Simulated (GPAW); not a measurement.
Wanted: an ASE script for a GPAW 26.7.0 run.

```yaml
Task: optical spectrum
Functional: PBEsol
Potentials_or_basis: PAW data sets generated in the run's folder for this functional
Cutoff: 400 eV
Basis: pw
k_mesh: 9 × 9 × 5
Occupations: fermi-dirac, width 0.05 eV
Spin: no spin polarisation
Eta: 0.1 eV
Response_ecut: 50 eV
Scissors: 0 eV
Kernel: RPA
Maxiter: 150
Response_k_mesh: 24 × 24 × 13
Domega0: 0.05 eV
Omega2: 10 eV
Response_bands: 35
Directions: "[\"x\", \"z\"]"
Intraband: yes
```

The system is MoPd.

```
Pd Mo
1.0
     2.79390    0.00000    0.00000
    -1.39695    2.41958    0.00000
     0.00000    0.00000    4.56637
Pd Mo
1 1
Direct
  0.33333 0.66667 0.00000
  0.66667 0.33333 0.50000
```

The cell comes from a database or a generator and needn't be the stable form of this composition.

The input as run:

run.py

```python
from ase import Atoms
from ase.dft.bandgap import bandgap
from ase.io import write
from gpaw import GPAW, PW, setup_paths
from gpaw.response.df import DielectricFunction

setup_paths.insert(0, '.')

atoms = Atoms(['Pd', 'Mo'],
              cell=[[2.7938960766, 0.0, 0.0],
                    [-1.3969480383, 2.4195849779, 0.0],
                    [0.0, 0.0, 4.566371]],
              scaled_positions=[[0.3333333333, 0.6666666667, 0.0],
                                [0.6666666667, 0.3333333333, 0.5]],
              pbc=True)

calc = GPAW(mode=PW(400),
            xc='PBEsol',
            kpts={'size': (9, 9, 5), 'gamma': True},
            occupations={'name': 'fermi-dirac', 'width': 0.05},
            nbands=28,
            convergence={'density': 1e-06},
            maxiter=150,
            txt='gpaw.txt')
atoms.calc = calc
energy = atoms.get_potential_energy()
calc.write('gs.gpw')
write('result.traj', atoms)
print(f'Energy: {energy:.6f} eV')
print('Fermi level:', round(calc.get_fermi_level(), 4), 'eV')
print(f'Gap: {bandgap(calc)[0]:.4f} eV, direct: {bandgap(calc, direct=True)[0]:.4f} eV')

dense = calc.fixed_density(kpts={'size': (24, 24, 13), 'gamma': True},
                           nbands=41, convergence={'bands': 35, 'eigenstates': 1e-7},
                           update_fermi_level=True, txt='dense.txt')
dense.write('dense.gpw', mode='all')

df = DielectricFunction('dense.gpw', frequencies={'type': 'nonlinear', 'domega0': 0.05, 'omega2': 10},
                        eta=0.1, ecut=50, nbands=35, rate='eta', txt='df.txt')
for direction in ['x', 'z']:
    df.get_dielectric_function(xc='RPA', direction=direction, filename=f'df_{direction}.csv')
```

Potentials or basis: PAW data sets generated in the run's folder for this functional, pw.

Command:

```sh
$ gpaw-setup -f PBEsol Mo Pd
$ OMP_NUM_THREADS=1 python run.py
```

It gave:

```json
{
 "Band gap on the k mesh": "none (metal or under the smearing width)"
}
```

Caveat: the intraband term hangs on this k mesh; the long-wavelength limit can be off by several per cent where d states take part; independent-particle spectra lack excitons.

Wall time 5 min on 1 thread of Arm Neoverse V1, with other jobs on the host, peak memory 0.53 GiB.
